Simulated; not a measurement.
**LiBr+ (doublet): one geometry, many settings at distance Br1–Li2 = 6.806 Å**

What do other methods and options give for LiBr+ (doublet) at this geometry, and how long do they take?

Program: an electronic-structure code, Gaussian basis. Level of theory: the settings change from run to run. These are calculated values, not measurements.

67 further runs of the same task are left out: 52 for a known fault of the program, 10 that didn't finish, 5 set aside as unsound or not needed.

### Step 1. What is computed

The geometry derives from a PBE0/def2-TZVP stationary point (not a proven minimum). One bond is set to the value named and the two fragments are kept rigid. No spin-orbit coupling is included. The filled d shell of Br may be among the frozen orbitals whatever the setting's name suggests; the logs give the count.

2 atoms, charge 1, spin multiplicity 2.

Atoms are counted from 1 here; the program's logs count them from 0.

No contacts short enough for the rule that draws bonds.

### Step 2. MP2 on ROHF/cc-pVDZ

in.yaml

```yaml
crystal:
  periodic: [false, false, false]
  atoms:
    - {symbol: Br, position_ang: [0.000000, 0.000000, 0.000000]}
    - {symbol: Li, position_ang: [0.000000, 0.000000, 6.806000]}
basis:
  gaussian: {orbitals: cc-pVDZ}
total_charge: 1
magnetization: {spin_polarized: false, initial_magnetization: 1}
correlation: {method: mp2, electrons: valence}
```

Command:

```console
$ dft run in.yaml --threads 1 --pin off --events-out ev --progress --plain --max-ram 2393MiB
```

Log:

```text
Functional definition: HF
  name "HF"
  cite "Fock, Z. Phys. 61, 126 (1930) doi:10.1007/BF01340294"
  parent pbe
  exchange = exact_x
  correlation = 0
447 factors; integrals over basis functions are off by at most 2.6e-4 eV
mean field evaluation 1: about -70193.9690 eV, gradient 1.4e1 eV
mean field evaluation 2: about -70193.9713 eV, gradient 1.4e1 eV
mean field evaluation 4: about -70194.5423 eV, gradient 2.6e-1 eV
mean field evaluation 8: about -70194.5431 eV, gradient 1.2e-3 eV
mean field evaluation 16: about -70194.5431 eV, gradient 1.0e-6 eV
mean field evaluation 32: about -70194.5214 eV, gradient 2.5e-1 eV
mean field evaluation 64: about -70194.4987 eV, gradient 1.0e-6 eV
mean field -70194.54305986 eV, -2579.6018778795 hartree, gradient 7.0e-6 eV, S^2 0.750000; 9 other end points of the search recorded, 0 dependent functions left out
mean field evaluation 96: about -70194.6343 eV, gradient 1.3e-1 eV
9 core orbitals not correlated: weight in the atoms' cores, before any rotation towards them, 1.000 or more for the frozen orbitals, at most 0.000 for the correlated occupied ones
reference -70194.54305986 eV, -2579.6018778795 hartree; 10, 9 occupied and 22, 23 virtual orbitals, 447 factors
second order -2.89721321 eV of doubles, -0.06654472 eV of singles
Total energy: -70197.50681778 eV, -2579.7107939744 hartree
```

It took 1.8 s on 1 thread of Arm Neoverse V1, shared host.

### Step 3. HF/def2-TZVP

in.yaml

```yaml
crystal:
  periodic: [false, false, false]
  atoms:
    - {symbol: Br, position_ang: [0.000000, 0.000000, 0.000000]}
    - {symbol: Li, position_ang: [0.000000, 0.000000, 6.806000]}
basis:
  gaussian: {orbitals: def2-TZVP}
total_charge: 1
magnetization: {spin_polarized: true, initial_magnetization: 1}
hamiltonian: {xc: hf}
output: {forces: true, orbitals: {seedname: orbitals}}
```

The command is unchanged.

Log, cut to the lines that bear on the results:

```text
Functional definition: HF
  name "HF"
  cite "Fock, Z. Phys. 61, 126 (1930) doi:10.1007/BF01340294"
  parent pbe
[...]
474 factors; integrals over basis functions are off by at most 2.4e-4 eV
[...]
mean field -70195.45152725 eV, -2579.6352634406 hartree, gradient 7.8e-6 eV, S^2 0.758693; 3 other end points of the search recorded, 0 dependent functions left out
[...]
reference -70195.45152725 eV, -2579.6352634406 hartree; 19, 18 occupied and 43, 44 virtual orbitals, 474 factors
Total energy: -70195.45152725 eV, -2579.6352634406 hartree
Atom 0 at     0.000000     0.000000     0.000000 Å, force     0.000000     0.000000     0.011267 eV/Å
Atom 1 at     0.000000     0.000000     6.806000 Å, force    -0.000000    -0.000000    -0.011267 eV/Å
Dipole moment:     0.000000     0.000000     6.221675 e Å
```

Wall time 1.5 s (1 thread of Arm Neoverse V1, shared host).

From the report: ⟨S²⟩ of the determinant 0.759 (pure doublet: 0.75).

### Step 4. MP2 on UHF/x2c-TZVPPall

in.yaml

```yaml
crystal:
  periodic: [false, false, false]
  atoms:
    - {symbol: Br, position_ang: [0.000000, 0.000000, 0.000000]}
    - {symbol: Li, position_ang: [0.000000, 0.000000, 6.806000]}
basis:
  gaussian: {orbitals: x2c-TZVPPall}
total_charge: 1
magnetization: {spin_polarized: true, initial_magnetization: 1}
correlation: {method: mp2, electrons: outside_noble_gas}
```

Same command.

Log, cut to the lines that bear on the results:

```text
Functional definition: HF
  name "HF"
  cite "Fock, Z. Phys. 61, 126 (1930) doi:10.1007/BF01340294"
  parent pbe
[...]
467 factors; integrals over basis functions are off by at most 2.1e-4 eV
[...]
mean field -71067.17091266 eV, -2611.6703599815 hartree, gradient 7.0e-6 eV, S^2 0.758136; 9 other end points of the search recorded, 0 dependent functions left out
15 core orbitals not correlated: weight in the atoms' cores, before any rotation towards them, 1.000 or more for the frozen orbitals, at most 0.000 for the correlated occupied ones
reference -71067.17091266 eV, -2611.6703599815 hartree; 4, 3 occupied and 48, 49 virtual orbitals, 467 factors
second order -3.64742481 eV of doubles, -0.00000000 eV of singles
Total energy: -71070.81833746 eV, -2611.8044003709 hartree
Relativity: scalar
```

Wall time 2.3 s (1 thread of Arm Neoverse V1, shared host).

From the report: ⟨S²⟩ of the determinant 0.758 (pure doublet: 0.75).

### Step 5. BCCD(T) on UHF/6-31G

in.yaml

```yaml
crystal:
  periodic: [false, false, false]
  atoms:
    - {symbol: Br, position_ang: [0.000000, 0.000000, 0.000000]}
    - {symbol: Li, position_ang: [0.000000, 0.000000, 6.806000]}
basis:
  gaussian: {orbitals: 6-31G}
total_charge: 1
magnetization: {spin_polarized: true, initial_magnetization: 1}
correlation: {method: bccd_t, electrons: outside_noble_gas}
scf: {lower_state_search: off}
```

Same command.

Log, cut to the lines that bear on the results:

```text
Functional definition: HF
  name "HF"
  cite "Fock, Z. Phys. 61, 126 (1930) doi:10.1007/BF01340294"
  parent pbe
[...]
385 factors; integrals over basis functions are off by at most 8.7e-4 eV
[...]
mean field -70185.66734478 eV, -2579.2757013665 hartree, gradient 7.1e-6 eV, S^2 0.750604; 0 other end points of the search recorded, 0 dependent functions left out
15 core orbitals not correlated: weight in the atoms' cores, before any rotation towards them, 1.000 or more for the frozen orbitals, at most 0.000 for the correlated occupied ones
reference -70185.66734478 eV, -2579.2757013665 hartree; 4, 3 occupied and 19, 20 virtual orbitals, 385 factors
second order -0.68646722 eV of doubles, -0.00000000 eV of singles
cycle   1  -0.78935715 eV  change   -1.0e-1 eV  update   2.1e-2
[...]
cycle   9  -0.81935042 eV  change   -2.1e-6 eV  update   6.6e-6
perturbative correction -0.00988055 eV, -0.0003631033 hartree
Total energy: -70186.49657574 eV, -2579.3061750423 hartree
Checks for a lower state left out: stability, starts, cluster_reference, orbital_swaps, neighbouring_geometries, increment
```

Run time: 0.66 s. Hardware: 1 thread of Arm Neoverse V1, shared host.

From the report: ⟨S²⟩ of the determinant 0.751 (pure doublet: 0.75); correlation -0.8292 eV; largest double amplitude 0.04.

### Step 6. CCSD(T)/def2-SVP

in.yaml

```yaml
crystal:
  periodic: [false, false, false]
  atoms:
    - {symbol: Br, position_ang: [0.000000, 0.000000, 0.000000]}
    - {symbol: Li, position_ang: [0.000000, 0.000000, 6.806000]}
basis:
  gaussian: {orbitals: def2-SVP}
total_charge: 1
magnetization: {spin_polarized: true, initial_magnetization: 1}
hamiltonian: {xc: {name: PBE0}}
correlation: {method: ccsd_t, electrons: outside_noble_gas}
scf: {lower_state_search: full}
```

Launched as before.

Log, cut to the lines that bear on the results:

```text
Functional definition: PBE0
  name "PBE0"
  cite "Adamo & Barone, J. Chem. Phys. 110, 6158 (1999) doi:10.1063/1.478522"
  cite "Perdew, Burke & Ernzerhof, Phys. Rev. Lett. 77, 3865 (1996) doi:10.1103/PhysRevLett.77.3865"
  parent pbe
[...]
435 factors; integrals over basis functions are off by at most 1.8e-4 eV
[...]
mean field -70226.00886492 eV, -2580.7582248874 hartree, gradient 2.0e-8 eV, S^2 0.752032; 4 other end points of the search recorded, 0 dependent functions left out
15 core orbitals not correlated: weight in the atoms' cores, before any rotation towards them, 1.000 or more for the frozen orbitals, at most 0.000 for the correlated occupied ones
reference -70186.62223934 eV, -2579.3107930947 hartree; 4, 3 occupied and 22, 23 virtual orbitals, 435 factors
second order -2.68808460 eV of doubles, -0.04498079 eV of singles
cycle   1  -3.03341018 eV  change   -3.0e-1 eV  update   2.9e-2
[...]
cycle   8  -3.10159214 eV  change   -2.0e-6 eV  update   4.7e-6
perturbative correction -0.03806573 eV, -0.0013988899 hartree
Total energy: -70189.76189721 eV, -2579.4261733933 hartree
```

Wall time 4.3 s (1 thread of Arm Neoverse V1, shared host).

From the report: ⟨S²⟩ of the determinant 0.752 (pure doublet: 0.75); correlation -3.1397 eV; T1 0.007; largest double amplitude 0.05. The orbitals are Kohn-Sham ones, so correlation energy and T1 don't compare with those on Hartree-Fock orbitals.

### Step 7. CCSD(T) on ROHF/cc-pVDZ

in.yaml

```yaml
crystal:
  periodic: [false, false, false]
  atoms:
    - {symbol: Br, position_ang: [0.000000, 0.000000, 0.000000]}
    - {symbol: Li, position_ang: [0.000000, 0.000000, 6.806000]}
basis:
  gaussian: {orbitals: cc-pVDZ}
total_charge: 1
magnetization: {spin_polarized: false, initial_magnetization: 1}
hamiltonian: {pseudopotentials: {relativity: scalar}}
correlation: {method: ccsd_t, electrons: valence}
scf: {lower_state_search: off}
output: {forces: true}
```

Same command.

Log, cut to the lines that bear on the results:

```text
Functional definition: HF
  name "HF"
  cite "Fock, Z. Phys. 61, 126 (1930) doi:10.1007/BF01340294"
  parent pbe
[...]
445 factors; integrals over basis functions are off by at most 2.5e-4 eV
[...]
mean field -70865.50857446 eV, -2604.2594057445 hartree, gradient 2.9e-6 eV, S^2 0.750000; 0 other end points of the search recorded, 0 dependent functions left out
9 core orbitals not correlated: weight in the atoms' cores, before any rotation towards them, 1.000 or more for the frozen orbitals, at most 0.000 for the correlated occupied ones
reference -70865.50857446 eV, -2604.2594057445 hartree; 10, 9 occupied and 22, 23 virtual orbitals, 445 factors
second order -2.87939138 eV of doubles, -0.06649680 eV of singles
cycle   1  -3.21058425 eV  change   -2.6e-1 eV  update   2.8e-2
[...]
cycle  15  -3.27493289 eV  change    6.3e-9 eV  update   1.8e-8
perturbative correction -0.03324814 eV, -0.0012218464 hartree
[...]
Total energy: -70868.81675548 eV, -2604.3809791547 hartree
Relativity: scalar
Atom 0 at     0.000000     0.000000     0.000000 Å, force    -0.000000     0.000000     0.014786 eV/Å
Atom 1 at     0.000000     0.000000     6.806000 Å, force    -0.000000    -0.000000    -0.014786 eV/Å
Dipole moment:     0.000000    -0.000000     6.232109 e Å
Checks for a lower state left out: starts, cluster_reference, orbital_swaps, neighbouring_geometries, increment
```

Run time: 4.3 s. Hardware: 1 thread of Arm Neoverse V1, shared host.

From the report: correlation -3.3082 eV; T1 0.007; largest double amplitude 0.05.

### Step 8. CCSDT on ROHF/cc-pVDZ

in.yaml

```yaml
crystal:
  periodic: [false, false, false]
  atoms:
    - {symbol: Br, position_ang: [0.000000, 0.000000, 0.000000]}
    - {symbol: Li, position_ang: [0.000000, 0.000000, 6.806000]}
basis:
  gaussian: {orbitals: cc-pVDZ}
total_charge: 1
magnetization: {spin_polarized: false, initial_magnetization: 1}
correlation: {method: ccsdt, electrons: outside_noble_gas}
scf: {lower_state_search: light}
output: {forces: true}
```

Same command.

Log, cut to the lines that bear on the results:

```text
Functional definition: HF
  name "HF"
  cite "Fock, Z. Phys. 61, 126 (1930) doi:10.1007/BF01340294"
  parent pbe
[...]
702 factors; integrals over basis functions are off by at most 1.6e-7 eV
[...]
mean field -70194.54306006 eV, -2579.6018778870 hartree, gradient 6.8e-6 eV, S^2 0.750000; 9 other end points of the search recorded, 0 dependent functions left out
[...]
determinant -70194.54306006 eV, -2579.6018778870 hartree, with singles and doubles -70197.53629210 eV, -2579.7118771354 hartree
determinant -70194.49867964 eV, -2579.6002469368 hartree, with singles and doubles -70197.49317726 eV, -2579.7102926947 hartree
determinant -70194.54306006 eV, -2579.6018778870 hartree, with singles and doubles -70197.53645465 eV, -2579.7118831092 hartree
determinant -70194.49867964 eV, -2579.6002469368 hartree, with singles and doubles -70197.49329736 eV, -2579.7102971082 hartree
15 core orbitals not correlated: weight in the atoms' cores, before any rotation towards them, 1.000 or more for the frozen orbitals, at most 0.000 for the correlated occupied ones
reference -70194.54306006 eV, -2579.6018778870 hartree; 4, 3 occupied and 22, 23 virtual orbitals, 702 factors
second order -2.55992884 eV of doubles, -0.06442362 eV of singles
cycle   1  -2.92751349 eV  change   -3.0e-1 eV  update   3.1e-2
[...]
cycle  22  -3.02271377 eV  change   -3.8e-9 eV  update   2.0e-8
[...]
Total energy: -70197.56577383 eV, -2579.7129605692 hartree
Atom 0 at     0.000000     0.000000     0.000000 Å, force    -0.000000     0.000000     0.014730 eV/Å
Atom 1 at     0.000000     0.000000     6.806000 Å, force    -0.000000    -0.000000    -0.014730 eV/Å
Dipole moment:     0.000000     0.000000     6.231765 e Å
```

Wall time 18 s (1 thread of Arm Neoverse V1, shared host).

From the report: correlation -3.0227 eV; T1 0.011; largest double amplitude 0.05.

### Step 9. The runs in one table

Where basis and cores are those of an earlier FCI/cc-pVDZ run (-70197.5698 eV), and the state is the same kind, the miss against it is given.

```tsv
level	correlated	functions	energy (eV)	from FCI (meV)	time
MP2 on ROHF/cc-pVDZ	valence	41	-70197.5068		1.8 s
HF/def2-TZVP		62	-70195.4515		1.5 s
MP2 on UHF/x2c-TZVPPall	outside noble gas	67	-71070.8183		2.3 s
BCCD(T) on UHF/6-31G	outside noble gas	38	-70186.4966		0.66 s
CCSD(T)/def2-SVP (on PBE0 orbitals)	outside noble gas	41	-70189.7619		4.3 s
CCSD(T) on ROHF/cc-pVDZ (relativity set)	valence	41	-70868.8168		4.3 s
CCSDT on ROHF/cc-pVDZ	outside noble gas	41	-70197.5658	4.0	18 s
```

### Step 10. What came out

| quantity | value |
| --- | --- |
| runs | 7 |
| quickest | BCCD(T) on UHF/6-31G, 0.66 s |
| slowest | CCSDT on ROHF/cc-pVDZ, 18 s |

Total energies in different bases, with other cores or another treatment of relativity can't be set against each other. CCSDT on ROHF/cc-pVDZ took 27 times as long as BCCD(T) on UHF/6-31G; the jobs differ in more than the method.
